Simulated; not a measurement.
# CH6NPSi: a spread of methods and bases, part 2 of 2

Gaussian basis; the settings change from run to run.

**7. PBEsol/cc-pVTZ-DK**

Contents of in.yaml:

```yaml
crystal:
  periodic: [false, false, false]
  atoms:
    - {symbol: P, position_ang: [0.160127, 1.843919, -0.713591]}
    - {symbol: N, position_ang: [-0.024155, 0.177697, -0.520547]}
    - {symbol: C, position_ang: [-0.659825, -0.600232, 0.569525]}
    - {symbol: Si, position_ang: [0.824679, -1.278472, -0.275094]}
    - {symbol: H, position_ang: [0.319957, 2.263952, 0.646694]}
    - {symbol: H, position_ang: [-1.211580, 2.231879, -0.724485]}
    - {symbol: H, position_ang: [-1.669586, -0.947759, 0.357443]}
    - {symbol: H, position_ang: [-0.549669, -0.181921, 1.571974]}
    - {symbol: H, position_ang: [0.765726, -2.305656, -1.337857]}
    - {symbol: H, position_ang: [2.127425, -1.254606, 0.428938]}
basis:
  gaussian: {orbitals: cc-pVTZ-DK}
hamiltonian: {xc: {name: PBEsol}}
```

Started as:

```console
dft run in.yaml --threads 2 --pin off --events-out ev --progress --plain --max-ram 4352MiB
```

Log:

```text
Functional definition: PBEsol
  name "PBEsol"
  cite "Perdew et al., Phys. Rev. Lett. 100, 136406 (2008) doi:10.1103/PhysRevLett.100.136406"
  cite "Perdew, Burke & Ernzerhof, Phys. Rev. Lett. 77, 3865 (1996) doi:10.1103/PhysRevLett.77.3865"
  parent pbesol
  exchange = pbesol_x
  correlation = pbesol_c
1242 factors; their error is unknown
mean field evaluation 1: about -19766.5439 eV, gradient 7.3e1 eV
mean field evaluation 2: about -19692.7626 eV, gradient 1.7e2 eV
mean field evaluation 4: about -19777.7057 eV, gradient 2.0e1 eV
mean field evaluation 8: about -19778.5783 eV, gradient 2.4e-1 eV
mean field evaluation 16: about -19778.5317 eV, gradient 3.7e-4 eV
mean field -19778.53169026 eV, -726.8476332468 hartree, gradient 5.4e-5 eV, S^2 0.000000; 0 other end points of the search recorded, 0 dependent functions left out
reference -19778.53173361 eV, -726.8476348400 hartree; 24, 24 occupied and 188, 188 virtual orbitals, 1242 factors
Total energy: -19778.53173361 eV, -726.8476348400 hartree
Relativity: scalar
```

Run time: 2.9 s. Hardware: 2 threads of Arm Neoverse V1, shared host.

**8. wB97X/def2-TZVP**

Set apart from the defaults: atoms shaken by 0.15 Å, high accuracy.

Contents of in.yaml:

```yaml
crystal:
  periodic: [false, false, false]
  atoms:
    - {symbol: P, position_ang: [0.120641, 1.829785, -0.602990]}
    - {symbol: N, position_ang: [0.156370, 0.152797, -0.632304]}
    - {symbol: C, position_ang: [-0.837200, -0.597768, 0.456025]}
    - {symbol: Si, position_ang: [0.765778, -1.463279, -0.237645]}
    - {symbol: H, position_ang: [0.288373, 2.354226, 0.616645]}
    - {symbol: H, position_ang: [-1.111782, 2.360155, -0.766037]}
    - {symbol: H, position_ang: [-1.762888, -0.943958, 0.509967]}
    - {symbol: H, position_ang: [-0.463057, -0.150302, 1.277631]}
    - {symbol: H, position_ang: [0.900682, -2.550514, -1.170680]}
    - {symbol: H, position_ang: [2.297138, -1.153731, 0.493140]}
basis:
  gaussian: {orbitals: def2-TZVP}
hamiltonian: {xc: {name: wB97X}}
accuracy: high
output: {forces: true}
```

Same command.

Log (excerpt; [...] marks lines left out):

```text
Functional definition: wB97X
  name "wB97X"
  cite "Chai & Head-Gordon, J. Chem. Phys. 128, 084106 (2008) doi:10.1063/1.2834918"
  cite "Becke, J. Chem. Phys. 107, 8554 (1997) doi:10.1063/1.475007"
[...]
  # The coefficients of nought are those of the uniform gas.
[...]
      + exact_x_lr(omega)
[...]
      + integral(e_c_pw_opposite_spin*poly(b97_u_opposite, 1, cos1, cos2, cos3, cos4))
3195 factors; integrals over basis functions are off by at most 3.9e-9 eV
469 factors; integrals over basis functions are off by at most 1.9e-9 eV
[...]
mean field -19788.16852595 eV, -727.2017804263 hartree, gradient 3.5e-8 eV, S^2 0.000000; 0 other end points of the search recorded, 0 dependent functions left out
[...]
reference -19788.16852233 eV, -727.2017802934 hartree; 24, 24 occupied and 148, 148 virtual orbitals, 3195 factors
Total energy: -19788.16852233 eV, -727.2017802934 hartree
Atom 0 at     0.120641     1.829785    -0.602990 Å, force     3.091954    -0.175573    -3.219659 eV/Å
Atom 1 at     0.156370     0.152797    -0.632304 Å, force    -3.439512    -1.585882     1.034470 eV/Å
Atom 2 at    -0.837200    -0.597768     0.456025 Å, force     7.669770    -0.697143    -2.893030 eV/Å
Atom 3 at     0.765778    -1.463279    -0.237645 Å, force     1.035238     3.884828     2.017624 eV/Å
Atom 4 at     0.288373     2.354226     0.616645 Å, force     0.061168    -0.028488     2.294721 eV/Å
Atom 5 at    -1.111782     2.360155    -0.766037 Å, force    -1.794552    -0.339952    -0.103508 eV/Å
Atom 6 at    -1.762888    -0.943958     0.509967 Å, force    -4.312316    -0.996170    -1.051739 eV/Å
Atom 7 at    -0.463057    -0.150302     1.277631 Å, force     0.362728     1.271122     3.397337 eV/Å
Atom 8 at     0.900682    -2.550514    -1.170680 Å, force    -0.214338    -0.413204    -0.622512 eV/Å
Atom 9 at     2.297138    -1.153731     0.493140 Å, force    -2.460139    -0.919539    -0.853704 eV/Å
Dipole moment:    -0.232700    -0.483732     0.273404 e Å
```

It took 44 s on 2 threads of Arm Neoverse V1, shared host; peak memory 1.2 GiB.

Largest force 8.227 eV/Å, dipole 2.89 D.

**9. B3LYP/6-31G***

Options: density fitting with cc-pVTZ-jkfit, D3(BJ) dispersion.

Contents of in.yaml:

```yaml
crystal:
  periodic: [false, false, false]
  atoms:
    - {symbol: P, position_ang: [0.160127, 1.843919, -0.713591]}
    - {symbol: N, position_ang: [-0.024155, 0.177697, -0.520547]}
    - {symbol: C, position_ang: [-0.659825, -0.600232, 0.569525]}
    - {symbol: Si, position_ang: [0.824679, -1.278472, -0.275094]}
    - {symbol: H, position_ang: [0.319957, 2.263952, 0.646694]}
    - {symbol: H, position_ang: [-1.211580, 2.231879, -0.724485]}
    - {symbol: H, position_ang: [-1.669586, -0.947759, 0.357443]}
    - {symbol: H, position_ang: [-0.549669, -0.181921, 1.571974]}
    - {symbol: H, position_ang: [0.765726, -2.305656, -1.337857]}
    - {symbol: H, position_ang: [2.127425, -1.254606, 0.428938]}
basis:
  gaussian: {orbitals: "6-31G*", fitting: {mean_field: cc-pVTZ-jkfit}}
hamiltonian: {xc: {name: B3LYP}, dispersion: d3bj}
output: {forces: true}
```

The command is unchanged.

Log (excerpt; [...] marks lines left out):

```text
Functional definition: B3LYP
  name "B3LYP"
  cite "Stephens, Devlin, Chabalowski & Frisch, J. Phys. Chem. 98, 11623 (1994) doi:10.1021/j100096a001"
  cite "Becke, Phys. Rev. A 38, 3098 (1988) doi:10.1103/PhysRevA.38.3098"
  cite "Lee, Yang & Parr, Phys. Rev. B 37, 785 (1988) doi:10.1103/PhysRevB.37.785"
  cite "Vosko, Wilk & Nusair, Can. J. Phys. 58, 1200 (1980) doi:10.1139/p80-159"
[...]
580 factors; integrals over basis functions are off by at most 1.3e-1 eV
[...]
mean field -19789.79859492 eV, -727.2616843561 hartree, gradient 7.1e-5 eV, S^2 0.000000; 0 other end points of the search recorded, 0 dependent functions left out
[...]
reference -19789.79884298 eV, -727.2616934721 hartree; 24, 24 occupied and 56, 56 virtual orbitals, 580 factors
Total energy: -19790.22390531 eV, -727.2773142244 hartree
Atom 0 at     0.160127     1.843919    -0.713591 Å, force     0.096156     0.498452    -0.166872 eV/Å
Atom 1 at    -0.024155     0.177697    -0.520547 Å, force    -0.136552    -0.076054    -0.117119 eV/Å
Atom 2 at    -0.659825    -0.600232     0.569525 Å, force    -0.283654     0.005364     0.226364 eV/Å
Atom 3 at     0.824679    -1.278472    -0.275094 Å, force     0.472135    -0.476774    -0.172780 eV/Å
Atom 4 at     0.319957     2.263952     0.646694 Å, force     0.022854     0.046174     0.107277 eV/Å
Atom 5 at    -1.211580     2.231879    -0.724485 Å, force    -0.092109     0.032359    -0.012599 eV/Å
Atom 6 at    -1.669586    -0.947759     0.357443 Å, force    -0.112069    -0.014750     0.007497 eV/Å
Atom 7 at    -0.549669    -0.181921     1.571974 Å, force    -0.021114     0.044661     0.111594 eV/Å
Atom 8 at     0.765726    -2.305656    -1.337857 Å, force     0.024497    -0.035126    -0.002896 eV/Å
Atom 9 at     2.127425    -1.254606     0.428938 Å, force     0.029856    -0.024306     0.019533 eV/Å
Dipole moment:    -0.024036    -0.234251     0.235331 e Å
```

Wall time 1.3 s (2 threads of Arm Neoverse V1, shared host).

Largest force 0.693 eV/Å, dipole 1.60 D.

**10. RPBE/pcseg-2**

Options: atoms shaken by 0.03 Å, D4 dispersion, high accuracy.

Contents of in.yaml:

```yaml
crystal:
  periodic: [false, false, false]
  atoms:
    - {symbol: P, position_ang: [0.195413, 1.853313, -0.714224]}
    - {symbol: N, position_ang: [-0.040950, 0.136367, -0.525826]}
    - {symbol: C, position_ang: [-0.656311, -0.623569, 0.598101]}
    - {symbol: Si, position_ang: [0.819322, -1.239311, -0.234919]}
    - {symbol: H, position_ang: [0.340955, 2.218021, 0.664415]}
    - {symbol: H, position_ang: [-1.183441, 2.214698, -0.714171]}
    - {symbol: H, position_ang: [-1.656761, -0.929113, 0.353888]}
    - {symbol: H, position_ang: [-0.537496, -0.203727, 1.536197]}
    - {symbol: H, position_ang: [0.749153, -2.325866, -1.367266]}
    - {symbol: H, position_ang: [2.122387, -1.206453, 0.453667]}
basis:
  gaussian: {orbitals: pcseg-2}
hamiltonian: {xc: {name: RPBE}, dispersion: d4}
accuracy: high
output: {forces: true}
```

The command is unchanged.

Log (excerpt; [...] marks lines left out):

```text
Functional definition: RPBE
  name "RPBE"
  cite "Hammer, Hansen & Nørskov, Phys. Rev. B 59, 7413 (1999) doi:10.1103/PhysRevB.59.7413"
  cite "Perdew, Burke & Ernzerhof, Phys. Rev. Lett. 77, 3865 (1996) doi:10.1103/PhysRevLett.77.3865"
[...]
3917 factors; integrals over basis functions are off by at most 5.4e-9 eV
[...]
mean field -19790.20177635 eV, -727.2765010003 hartree, gradient 3.2e-8 eV, S^2 0.000000; 0 other end points of the search recorded, 0 dependent functions left out
[...]
reference -19790.20178076 eV, -727.2765011625 hartree; 24, 24 occupied and 188, 188 virtual orbitals, 3917 factors
Total energy: -19791.06261965 eV, -727.3081364082 hartree
Atom 0 at     0.195413     1.853313    -0.714224 Å, force    -0.063728    -0.801026    -0.042511 eV/Å
Atom 1 at    -0.040950     0.136367    -0.525826 Å, force    -0.376379     2.645057    -0.728610 eV/Å
Atom 2 at    -0.656311    -0.623569     0.598101 Å, force    -0.678229    -0.429387    -1.414323 eV/Å
Atom 3 at     0.819322    -1.239311    -0.234919 Å, force     1.359671    -2.993268    -1.374299 eV/Å
Atom 4 at     0.340955     2.218021     0.664415 Å, force     0.034076     0.122087     0.195619 eV/Å
Atom 5 at    -1.183441     2.214698    -0.714171 Å, force    -0.207705     0.183382    -0.001762 eV/Å
Atom 6 at    -1.656761    -0.929113     0.353888 Å, force    -0.664905    -0.411488     0.095615 eV/Å
Atom 7 at    -0.537496    -0.203727     1.536197 Å, force     0.149104     1.000122     2.210250 eV/Å
Atom 8 at     0.749153    -2.325866    -1.367266 Å, force     0.162814     0.682742     0.878228 eV/Å
Atom 9 at     2.122387    -1.206453     0.453667 Å, force     0.285282     0.001778     0.181793 eV/Å
Dipole moment:    -0.018594    -0.107851     0.235817 e Å
```

Wall time 22 s (2 threads of Arm Neoverse V1, shared host); peak memory 1.1 GiB.

Largest force 3.563 eV/Å, dipole 1.25 D.

**11. All runs side by side**

```tsv
level	charge	multiplicity	geometry	functions	energy (eV)	time
B2PLYP/aug-pcseg-2	0	1	shaken	330	-19781.092	24 s
B2GP-PLYP/STO-3G	0	1	relaxed, point charge	34	-19544.563	0.8 s
PBEsol/pcseg-2	0	3	relaxed	212	-19734.661	19 s
LC-wPBE/def2-TZVPD	0	1	relaxed	214	-19784.669	20 s
r2SCANh/ANO-RCC-VTZP	0	1	shaken	212	-19828.483	6.1 min
PBEsol/cc-pVTZ-DK	0	1	relaxed	212	-19778.532	2.9 s
wB97X/def2-TZVP	0	1	shaken	172	-19788.169	44 s
B3LYP/6-31G*	0	1	relaxed	80	-19790.224	1.3 s
RPBE/pcseg-2	0	1	shaken	212	-19791.063	22 s
```

**12. Results**

The summary covers parts 1 to 2.

```
                                         quantity                          value
                                             runs                              9
                                         quickest        B2GP-PLYP/STO-3G, 0.8 s
                                          slowest  r2SCANh/ANO-RCC-VTZP, 6.1 min
spread of total energies, same state and geometry                        11.7 eV
```

**Reading.** Run time spans a factor of 454, from B2GP-PLYP/STO-3G to r2SCANh/ANO-RCC-VTZP. The jobs differ in tasks and options as well as level. Some of these runs are scalar-relativistic and others not, which shifts the totals of all-electron atoms past neon by eV; core potentials, where a basis has them, take the core out of the total altogether. At the PBE0-D4/def2-TZVP geometry and in the same state, runs without warnings or point charges leave forces up to 0.69 eV/Å (B3LYP/6-31G*), against 8.2 eV/Å where the atoms were moved.
